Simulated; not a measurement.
# Cd2TeS: the cost of one run

Program: an electronic-structure code. Level of theory: DFT PBE, scalar-relativistic, plane waves, PAW. These are calculated values, not measurements.

## Step 1: The structure to begin with

It takes space group P3m1 (No. 156, trigonal). Conventional cell: a = 4.442 Å, b = 4.442 Å, c = 7.270 Å, α = 90.00°, β = 90.00°, γ = 120.00°. Around Cd (site symmetry 3m) lie 1 S at 2.57 Å and 3 Te at 2.81 Å. Cd (site symmetry 3m) has 3 S at 2.66 Å and 1 Te at 2.87 Å as nearest neighbours. Te (site symmetry 3m) is surrounded by 4 Cd at 2.81 to 2.87 Å. S (site symmetry 3m) has 4 Cd at 2.57 to 2.66 Å as nearest neighbours.

As a file:

```cif
data_structure
_symmetry_space_group_name_H-M 'P3m1'
_symmetry_Int_Tables_number 156
_cell_length_a 4.4422
_cell_length_b 4.4422
_cell_length_c 7.2696
_cell_angle_alpha 90.000
_cell_angle_beta 90.000
_cell_angle_gamma 120.000
_cell_volume 124.23
loop_
_atom_site_label
_atom_site_type_symbol
_atom_site_symmetry_multiplicity
_atom_site_Wyckoff_symbol
_atom_site_fract_x
_atom_site_fract_y
_atom_site_fract_z
_atom_site_occupancy
Cd1 Cd 1 c 0.66667 0.33333 0.47354 1
Cd2 Cd 1 a 0.00000 0.00000 0.02425 1
Te1 Te 1 a 0.00000 0.00000 0.63004 1
S1 S 1 c 0.66667 0.33333 0.12016 1
```

The structure comes from the Materials Project (structure only).

## Step 2: One atom moved

What differs from the listed cell: atom 4 (S) moved by 0.04 Å.

The input, input.yaml:

```yaml
crystal:
  lattice:
    - [4.4422174482, 0.0, 0.0]
    - [-2.2211087241, 3.8470731593, 0.0]
    - [0.0, 0.0, 7.269635]
  atoms:
    - { symbol: Cd, position: [0.66666667, 0.33333333, 0.473542] }
    - { symbol: Cd, position: [0.0, 0.0, 0.024255] }
    - { symbol: Te, position: [0.0, 0.0, 0.630038] }
    - { symbol: S, position: [0.6607224915, 0.3265775448, 0.1153614576] }
basis:
  ecutwfc: 420
kpoints:
  mp_grid: { grid: [12, 12, 6] }
hamiltonian:
  xc: pbe
scf:
  occupations: { method: gaussian, width: 0.1 }
output:
  forces: true
  stress: true
  eigenvalues: true
```

**Question.** How long does this run take on 1 thread of an x86-64 CPU, shared host, and how much memory does it need?

About 2 min, with a peak of 1.3 GiB.
